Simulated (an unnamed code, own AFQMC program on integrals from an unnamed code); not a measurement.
**WSi (triplet): quantum Monte Carlo beside coupled cluster at distance W1–Si2 = 2.218 Å, def2-SVP**

How near does AFQMC come to the top of the ladder for WSi (triplet)?

The runs use the unnamed code, Gaussian basis, and an in-house AFQMC program on its integrals; all values are calculated; def2-SVP, frozen cores.

The runs, in order: PBE (unrestricted); r2SCAN (unrestricted); PBE0 (unrestricted); B3LYP (unrestricted); wB97M-V (unrestricted); B2PLYP (unrestricted); CCSD(T) on UHF; CCSDT(Q) on UHF; Phaseless AFQMC, CISD trial on UHF; Free-projection AFQMC, CISD trial on UHF; CCSD(T) on ROHF; CCSDT(Q) on ROHF; Phaseless AFQMC, CISD trial on ROHF; Phaseless AFQMC, single-determinant trial on ROHF.

10 further runs of the same task are left out: 2 for a known fault of the program, 8 that didn't finish.

## (1) The system

The geometry derives from a PBE0/def2-TZVP stationary point (not a proven minimum). One bond is set to the value named and the two fragments are kept rigid. No spin-orbit coupling is included. Elements past krypton take def2 core potentials.

2 atoms, charge 0, spin multiplicity 3.

Atoms are counted from 1 here; the program's logs count them from 0.

Bond lengths: W1–Si2 2.218 Å.

Geometry (Å):

```xyz
2
charge 0, multiplicity 3
W     0.0000    0.0000    0.0000
Si    0.0000    0.0000    2.2182
```

## (2) PBE (unrestricted)

in.yaml reads:

```yaml
crystal:
  periodic: [false, false, false]
  atoms:
    - {symbol: W, position_ang: [0.000000, 0.000000, 0.000000]}
    - {symbol: Si, position_ang: [0.000000, 0.000000, 2.218234]}
basis:
  gaussian: {orbitals: def2-SVP}
magnetization: {spin_polarized: true, initial_magnetization: 2}
hamiltonian: {xc: {name: PBE}}
output: {orbitals: {seedname: orbitals}}
```

The run is started by

```sh
> dft run in.yaml --threads 1 --pin off --events-out ev --progress --plain --max-ram 1382MiB
```

The program printed:

```text
Functional definition: PBE
  name "PBE"
  cite "Perdew, Burke & Ernzerhof, Phys. Rev. Lett. 77, 3865 (1996) doi:10.1103/PhysRevLett.77.3865"
  parent pbe
  parameter kappa = 0.804
  parameter beta = 0.06672455060314922
  exchange = pbe_x(kappa = kappa, mu = beta*pi^2/3)
  correlation = pbe_c(beta = beta)
503 factors; their error is unknown
mean field evaluation 1: about -9688.8199 eV, gradient 2.3e1 eV
mean field evaluation 2: about -9662.8449 eV, gradient 6.0e1 eV
mean field evaluation 4: about -9692.5709 eV, gradient 3.6e0 eV
mean field evaluation 8: about -9692.6655 eV, gradient 1.1e-1 eV
mean field evaluation 16: about -9692.6162 eV, gradient 1.4e-3 eV
mean field evaluation 32: about -9692.6180 eV, gradient 7.7e-3 eV
mean field evaluation 64: about -9692.3309 eV, gradient 2.2e0 eV
mean field evaluation 96: about -9692.6162 eV, gradient 2.4e-6 eV
mean field evaluation 128: about -9692.3380 eV, gradient 1.7e0 eV
mean field evaluation 160: about -9692.5341 eV, gradient 7.2e-1 eV
mean field evaluation 192: about -9692.5685 eV, gradient 1.7e0 eV
mean field evaluation 224: about -9692.6144 eV, gradient 1.1e-1 eV
mean field -9692.61795605 eV, -356.1971399925 hartree, gradient 8.3e-6 eV, S^2 2.169162; 15 other end points of the search recorded, 0 dependent functions left out
reference -9692.61798550 eV, -356.1971410748 hartree; 15, 13 occupied and 35, 37 virtual orbitals, 503 factors
Total energy: -9692.61798550 eV, -356.1971410748 hartree
```

Wall time 22 s (1 thread of Arm Neoverse V2, shared host).

From the report: ⟨S²⟩ of the determinant 2.169 (pure triplet: 2.00).

## (3) r2SCAN (unrestricted)

Changes to in.yaml since step 2:

```diff
@@ -8,3 +8,2 @@
 magnetization: {spin_polarized: true, initial_magnetization: 2}
-hamiltonian: {xc: {name: PBE}}
-output: {orbitals: {seedname: orbitals}}
+hamiltonian: {xc: {name: r2SCAN}}
```

Same command.

The program printed, cut to the lines that bear on the results:

```text
Functional definition: r2SCAN
  name "r2SCAN"
  cite "Furness, Kaplan, Ning, Perdew & Sun, J. Phys. Chem. Lett. 11, 8208 (2020) doi:10.1021/acs.jpclett.0c02405"
  cite "Furness, Kaplan, Ning, Perdew & Sun, J. Phys. Chem. Lett. 11, 9248 (2020) doi:10.1021/acs.jpclett.0c03077"
  parent r2scan
[...]
503 factors; their error is unknown
[...]
mean field -9695.60376344 eV, -356.3068663903 hartree, gradient 2.6e-6 eV, S^2 2.507520; 20 other end points of the search recorded, 0 dependent functions left out
reference -9695.60378007 eV, -356.3068670012 hartree; 15, 13 occupied and 35, 37 virtual orbitals, 503 factors
Total energy: -9695.60378007 eV, -356.3068670012 hartree
```

It took 48 s on 1 thread of Arm Neoverse V2, shared host.

From the report: ⟨S²⟩ of the determinant 2.508 (pure triplet: 2.00). The determinant is far from a pure spin state, so its energy mixes those of several spin states (harmless only where they are near-degenerate, as at dissociation).

## (4) PBE0 (unrestricted)

Changes to in.yaml since step 3:

```diff
@@ -8,2 +8,3 @@
 magnetization: {spin_polarized: true, initial_magnetization: 2}
-hamiltonian: {xc: {name: r2SCAN}}
+hamiltonian: {xc: {name: PBE0}}
+output: {orbitals: {seedname: orbitals}}
```

The command is unchanged.

The program printed, cut to the lines that bear on the results:

```text
Functional definition: PBE0
  name "PBE0"
  cite "Adamo & Barone, J. Chem. Phys. 110, 6158 (1999) doi:10.1063/1.478522"
  cite "Perdew, Burke & Ernzerhof, Phys. Rev. Lett. 77, 3865 (1996) doi:10.1103/PhysRevLett.77.3865"
  parent pbe
[...]
483 factors; integrals over basis functions are off by at most 8.3e-4 eV
[...]
mean field -9691.67852797 eV, -356.1626166474 hartree, gradient 5.5e-6 eV, S^2 2.282156; 7 other end points of the search recorded, 0 dependent functions left out
reference -9691.67855021 eV, -356.1626174645 hartree; 15, 13 occupied and 35, 37 virtual orbitals, 483 factors
Total energy: -9691.67855021 eV, -356.1626174645 hartree
```

It took 11 s on 1 thread of Arm Neoverse V2, shared host.

From the report: ⟨S²⟩ of the determinant 2.282 (pure triplet: 2.00).

## (5) B3LYP (unrestricted)

Changes to in.yaml since step 4:

```diff
@@ -8,3 +8,2 @@
 magnetization: {spin_polarized: true, initial_magnetization: 2}
-hamiltonian: {xc: {name: PBE0}}
-output: {orbitals: {seedname: orbitals}}
+hamiltonian: {xc: {name: B3LYP}}
```

The command is unchanged.

The program printed, cut to the lines that bear on the results:

```text
Functional definition: B3LYP
  name "B3LYP"
  cite "Stephens, Devlin, Chabalowski & Frisch, J. Phys. Chem. 98, 11623 (1994) doi:10.1021/j100096a001"
  cite "Becke, Phys. Rev. A 38, 3098 (1988) doi:10.1103/PhysRevA.38.3098"
  cite "Lee, Yang & Parr, Phys. Rev. B 37, 785 (1988) doi:10.1103/PhysRevB.37.785"
  cite "Vosko, Wilk & Nusair, Can. J. Phys. 58, 1200 (1980) doi:10.1139/p80-159"
[...]
483 factors; integrals over basis functions are off by at most 8.3e-4 eV
[...]
mean field -9696.53688980 eV, -356.3411581515 hartree, gradient 4.5e-6 eV, S^2 2.104563; 2 other end points of the search recorded, 0 dependent functions left out
reference -9696.53706753 eV, -356.3411646829 hartree; 15, 13 occupied and 35, 37 virtual orbitals, 483 factors
Total energy: -9696.53706753 eV, -356.3411646829 hartree
```

It took 3.9 s on 1 thread of Arm Neoverse V2, shared host.

From the report: ⟨S²⟩ of the determinant 2.105 (pure triplet: 2.00).

## (6) wB97M-V (unrestricted)

Changes to in.yaml since step 5:

```diff
@@ -8,2 +8,3 @@
 magnetization: {spin_polarized: true, initial_magnetization: 2}
-hamiltonian: {xc: {name: B3LYP}}
+hamiltonian: {xc: {name: wB97M-V}}
+output: {orbitals: {seedname: orbitals}}
```

The command is unchanged.

The program printed, cut to the lines that bear on the results:

```text
Functional definition: wB97M-V
  name "wB97M-V"
  cite "Mardirossian & Head-Gordon, J. Chem. Phys. 144, 214110 (2016) doi:10.1063/1.4952647"
  cite "Becke, J. Chem. Phys. 107, 8554 (1997) doi:10.1063/1.475007"
  cite "Vydrov & Van Voorhis, J. Chem. Phys. 133, 244103 (2010) doi:10.1063/1.3521275"
  # Of w^i u^j: cxij and so on, Table III.
[...]
  gx(w, u) = 1 - cx + cx01*u + cx10*w
  gss(w, u) = css00 + css04*u^4 + css10*w + css20*w^2 + css43*w^4*u^3
  gos(w, u) = cos00 + cos10*w + (cos20 + cos21*u)*w^2 + (cos60 + cos61*u)*w^6
[...]
      + integral(e_c_pw_mod_opposite_spin*gos(b97_w_opposite, b97_u_opposite)) + vv10(b, c)
483 factors; integrals over basis functions are off by at most 8.3e-4 eV
148 factors; integrals over basis functions are off by at most 7.1e-4 eV
[...]
mean field -9691.97478081 eV, -356.1735037382 hartree, gradient 1.3e-5 eV, S^2 2.225267; 2 other end points of the search recorded, 0 dependent functions left out
reference -9691.97481435 eV, -356.1735049709 hartree; 15, 13 occupied and 35, 37 virtual orbitals, 483 factors
Total energy: -9691.97481435 eV, -356.1735049709 hartree
```

It took 19 s on 1 thread of Arm Neoverse V2, shared host; peak memory 0.26 GiB.

From the report: ⟨S²⟩ of the determinant 2.225 (pure triplet: 2.00).

## (7) B2PLYP (unrestricted)

Changes to in.yaml since step 6:

```diff
@@ -8,3 +8,3 @@
 magnetization: {spin_polarized: true, initial_magnetization: 2}
-hamiltonian: {xc: {name: wB97M-V}}
-output: {orbitals: {seedname: orbitals}}
+hamiltonian: {xc: {name: B2PLYP}}
+correlation: {electrons: outside_noble_gas}
```

Launched as before.

The program printed, cut to the lines that bear on the results:

```text
Functional definition: B2PLYP
  name "B2PLYP"
  cite "Grimme, J. Chem. Phys. 124, 034108 (2006) doi:10.1063/1.2148954"
  cite "Becke, Phys. Rev. A 38, 3098 (1988) doi:10.1103/PhysRevA.38.3098"
  cite "Lee, Yang & Parr, Phys. Rev. B 37, 785 (1988) doi:10.1103/PhysRevB.37.785"
[...]
483 factors; integrals over basis functions are off by at most 8.3e-4 eV
[...]
mean field -9684.19670007 eV, -355.8876645431 hartree, gradient 2.1e-6 eV, S^2 2.595490; 20 other end points of the search recorded, 0 dependent functions left out
9 core orbitals not correlated: weight in the atoms' cores, before any rotation towards them, 0.999 or more for the frozen orbitals, at most 0.001 for the correlated occupied ones
reference -9684.19681102 eV, -355.8876686205 hartree; 6, 4 occupied and 35, 37 virtual orbitals, 483 factors
second order -7.71177426 eV of doubles, -0.00000000 eV of singles
Total energy: -9686.27899007 eV, -355.9641872892 hartree
```

Wall time 39 s (1 thread of Arm Neoverse V2, shared host).

From the report: ⟨S²⟩ of the determinant 2.595 (pure triplet: 2.00). The determinant is far from a pure spin state, so its energy mixes those of several spin states (harmless only where they are near-degenerate, as at dissociation).

## (8) CCSD(T) on UHF

Changes to in.yaml since step 7:

```diff
@@ -8,3 +8,2 @@
 magnetization: {spin_polarized: true, initial_magnetization: 2}
-hamiltonian: {xc: {name: B2PLYP}}
-correlation: {electrons: outside_noble_gas}
+correlation: {method: ccsd_t, electrons: outside_noble_gas, hamiltonian_folder: ham}
```

Launched as before.

The program printed, cut to the lines that bear on the results:

```text
Functional definition: HF
  name "HF"
  cite "Fock, Z. Phys. 61, 126 (1930) doi:10.1007/BF01340294"
  parent pbe
[...]
483 factors; integrals over basis functions are off by at most 8.3e-4 eV
[...]
mean field -9662.71897055 eV, -355.0983725417 hartree, gradient 4.5e-6 eV, S^2 4.490419; 34 other end points of the search recorded, 0 dependent functions left out
determinant -9662.71897055 eV, -355.0983725417 hartree, with singles and doubles -9667.48855094 eV, -355.2736513878 hartree
determinant -9662.29513798 eV, -355.0827969817 hartree, with singles and doubles -9667.78097801 eV, -355.2843978845 hartree
determinant -9662.18175846 eV, -355.0786303614 hartree, with singles and doubles -9667.42521982 eV, -355.2713240122 hartree
determinant -9661.56247556 eV, -355.0558721346 hartree, with singles and doubles -9667.00346691 eV, -355.2558248786 hartree
[...]
determinant -9662.18175846 eV, -355.0786303614 hartree, with singles and doubles -9667.47078288 eV, -355.2729984238 hartree
determinant -9661.55485791 eV, -355.0555921910 hartree, with singles and doubles -9667.47021691 eV, -355.2729776248 hartree
determinant -9661.49467876 eV, -355.0533806483 hartree, with singles and doubles -9667.71428767 eV, -355.2819470596 hartree
determinant -9660.88214609 eV, -355.0308704877 hartree, with singles and doubles -9667.78279927 eV, -355.2844648146 hartree
9 core orbitals not correlated: weight in the atoms' cores, before any rotation towards them, 0.998 or more for the frozen orbitals, at most 0.001 for the correlated occupied ones
reference -9662.29513798 eV, -355.0827969817 hartree; 6, 4 occupied and 35, 37 virtual orbitals, 483 factors
second order -4.23183618 eV of doubles, -0.00000000 eV of singles
cycle   1  -5.53983748 eV  change    1.8e-6 eV  update   2.8e-6
cycle   2  -5.53983265 eV  change    4.8e-6 eV  update   2.1e-6
perturbative correction -0.37562157 eV, -0.0138038383 hartree
Total energy: -9668.21059220 eV, -355.3001859150 hartree
```

Wall time 21 s (1 thread of Arm Neoverse V2, shared host).

From the report: ⟨S²⟩ of the determinant 3.678 (pure triplet: 2.00); correlation -5.9155 eV; T1 0.122; largest double amplitude 0.09. The determinant is far from a pure spin state, so its energy mixes those of several spin states (harmless only where they are near-degenerate, as at dissociation).

This run also writes the integrals to the folder ham.

## (9) CCSDT(Q) on UHF

Changes to in.yaml since step 8:

```diff
@@ -8,2 +8,2 @@
 magnetization: {spin_polarized: true, initial_magnetization: 2}
-correlation: {method: ccsd_t, electrons: outside_noble_gas, hamiltonian_folder: ham}
+correlation: {method: ccsdt_q, electrons: outside_noble_gas}
```

The command is unchanged.

The program printed, cut to the lines that bear on the results:

```text
Functional definition: HF
  name "HF"
  cite "Fock, Z. Phys. 61, 126 (1930) doi:10.1007/BF01340294"
  parent pbe
[...]
828 factors; integrals over basis functions are off by at most 2.2e-7 eV
[...]
mean field -9662.71898627 eV, -355.0983731194 hartree, gradient 4.2e-6 eV, S^2 4.490417; 35 other end points of the search recorded, 0 dependent functions left out
determinant -9662.71898627 eV, -355.0983731194 hartree, with singles and doubles -9667.48855083 eV, -355.2736513838 hartree
determinant -9662.29515818 eV, -355.0827977244 hartree, with singles and doubles -9667.78098616 eV, -355.2843981842 hartree
determinant -9662.18177834 eV, -355.0786310920 hartree, with singles and doubles -9667.42522526 eV, -355.2713242123 hartree
determinant -9661.56249349 eV, -355.0558727934 hartree, with singles and doubles -9667.00347055 eV, -355.2558250126 hartree
[...]
determinant -9661.55488196 eV, -355.0555930750 hartree, with singles and doubles -9667.47022850 eV, -355.2729780506 hartree
determinant -9661.49470150 eV, -355.0533814839 hartree, with singles and doubles -9667.71428747 eV, -355.2819470525 hartree
determinant -9660.88217184 eV, -355.0308714339 hartree, with singles and doubles -9667.78281114 eV, -355.2844652507 hartree
9 core orbitals not correlated: weight in the atoms' cores, before any rotation towards them, 0.998 or more for the frozen orbitals, at most 0.001 for the correlated occupied ones
reference -9662.29515818 eV, -355.0827977244 hartree; 6, 4 occupied and 35, 37 virtual orbitals, 828 factors
second order -4.23182790 eV of doubles, -0.00000000 eV of singles
cycle   1  -4.56309630 eV  change   -3.3e-1 eV  update   1.4e-1
[...]
cycle  31  -6.02547164 eV  change    8.6e-7 eV  update   3.4e-7
perturbative correction -0.07778804 eV, -0.0028586577 hartree
Total energy: -9668.39841786 eV, -355.3070883806 hartree
```

It took 55 s on 1 thread of Arm Neoverse V2, shared host; peak memory 0.36 GiB.

From the report: ⟨S²⟩ of the determinant 3.678 (pure triplet: 2.00); correlation -6.1033 eV; T1 0.142; largest double amplitude 0.11. The determinant is far from a pure spin state, so its energy mixes those of several spin states (harmless only where they are near-degenerate, as at dissociation).

## (10) Phaseless AFQMC, CISD trial on UHF

It reads the integrals that the CCSD(T) run on this determinant wrote.

The run is started by

```sh
> afqmc ham --method phaseless --trial cisd --walkers 60 --populations 1 --least-time 40 --time-step 0.005 --steps-per-block 50 --equilibration-blocks 40 --max-blocks 300 --target-error 0.00038 --factor-cut 1e-05 --start spin_pure --seed 8522 --release-times 0.24,0.6,1.2,2,3,4.2 --release-step 0.04 --release-every 4 --taylor-order 6
```

The program printed:

```text
orbitals 41  electrons 6 4  factors 331 of 483
reference energy -355.08279698 Eh
CCSD correlation -0.20358416 Eh in 19 cycles, weight of the determinant in the CISD state 0.6102
energy of the start -355.208290 Eh
 block  time / (1/Eh)  mean weight  energy / Eh
     1     0.250  0.9984  -355.231606
     2     0.500  0.9984  -355.252326
     3     0.750  1.0000  -355.264157
     4     1.000  0.9999  -355.266642
     5     1.250  1.0011  -355.285503
     6     1.500  1.0026  -355.306581
     7     1.750  0.9981  -355.311268
     8     2.000  1.0002  -355.304182
     9     2.250  0.9989  -355.309952
    10     2.500  0.9987  -355.306713
    17     4.250  1.0002  -355.295142
    25     6.250  1.0013  -355.307684
    33     8.250  0.9996  -355.312181
    41    10.250  1.0017  -355.297224
    49    12.250  0.9991  -355.290926
    57    14.250  0.9998  -355.309246
    65    16.250  1.0012  -355.314579
    73    18.250  1.0014  -355.324008
    81    20.250  1.0003  -355.303440
    89    22.250  0.9995  -355.308895
    97    24.250  0.9987  -355.309634
   105    26.250  0.9998  -355.286630
   113    28.250  0.9997  -355.303519
   121    30.250  0.9991  -355.285555
   129    32.250  0.9995  -355.297503
   137    34.250  0.9989  -355.289325
   145    36.250  0.9980  -355.292527
   153    38.250  1.0001  -355.273356
   161    40.250  1.0011  -355.322887
   169    42.250  1.0003  -355.307116
   177    44.250  0.9984  -355.307095
   185    46.250  1.0007  -355.300627
   193    48.250  1.0005  -355.305018
   201    50.250  0.9996  -355.301161
   209    52.250  1.0024  -355.296288
   217    54.250  1.0005  -355.278246
   225    56.250  1.0011  -355.299168
   233    58.250  0.9982  -355.312079
   241    60.250  0.9982  -355.299862
   249    62.250  0.9999  -355.308905
   257    64.250  1.0014  -355.300753
   265    66.250  0.9998  -355.306793
   273    68.250  1.0011  -355.308292
   281    70.250  1.0003  -355.296038
   289    72.250  0.9984  -355.308887
   297    74.250  1.0003  -355.308437
   305    76.250  0.9979  -355.295369
   313    78.250  0.9976  -355.325799
   321    80.250  0.9979  -355.322496
   329    82.250  0.9941  -355.297727
   337    84.250  1.0019  -355.327900
blocks merged  error / Eh  count
     1  0.000707  300
     2  0.000901  150
     4  0.001172  75
     8  0.001371  37
    16  0.001634  18
    32  0.001996  9
released: time / (1/Eh)  energy / Eh  error  mean overlap
  0.24  -355.303969  0.001486  1.0110
  0.60  -355.306018  0.001458  1.0149
  1.20  -355.305675  0.001907  1.0449
  2.00  -355.308693  0.002851  1.0265
  3.00  -355.312426  0.003257  1.0137
  4.20  -355.304028  0.004477  1.0406
energy -355.302477 +/- 0.001634 Eh
```

Energy -9668.2729 ± 0.0445 eV. The run doesn't count as converged. Caveats: constraint bias not in the error; error above the target. The error still grows with block length (0.0373 to 0.0543 eV), so the bar may be too small.

## (11) Free-projection AFQMC, CISD trial on UHF

It reads the integrals that the CCSD(T) run on this determinant wrote.

The run is started by

```sh
> afqmc ham --method free --trial cisd --walkers 60 --time-step 0.03 --max-blocks 80 --target-error 0.00038 --factor-cut 1e-05 --seed 1129 --times 0,0.21,0.42,0.81,1.2,1.8,2.4,3 --taylor-order 8
```

The program printed:

```text
orbitals 41  electrons 6 4  factors 331 of 483
reference energy -355.08279698 Eh
CCSD correlation -0.20358416 Eh in 19 cycles, weight of the determinant in the CISD state 0.6102
repeat  energy at the last time / Eh  error
    10  -355.307977  0.004368
    20  -355.303067  0.002575
    30  -355.302493  0.002349
    40  -355.302389  0.001958
    50  -355.303769  0.001811
    60  -355.303950  0.001569
    70  -355.303188  0.001395
    80  -355.303607  0.001310
time / (1/Eh)  energy / Eh  error  mean overlap
  0.00  -355.285904  0.000647  1.6366
  0.21  -355.292130  0.000668  1.6167
  0.42  -355.293701  0.000686  1.6255
  0.81  -355.296397  0.000666  1.6450
  1.20  -355.299185  0.000831  1.6337
  1.80  -355.299965  0.001056  1.6503
  2.40  -355.302623  0.001341  1.6544
  3.00  -355.303607  0.001310  1.6461
energy -355.303607 +/- 0.001310 Eh
```

Energy -9668.3037 ± 0.0356 eV. The run doesn't count as converged. Caveats: remainder of the start not in the error; start not forgotten; start is not spin pure; error above the target.

[end of part 1 of 2]
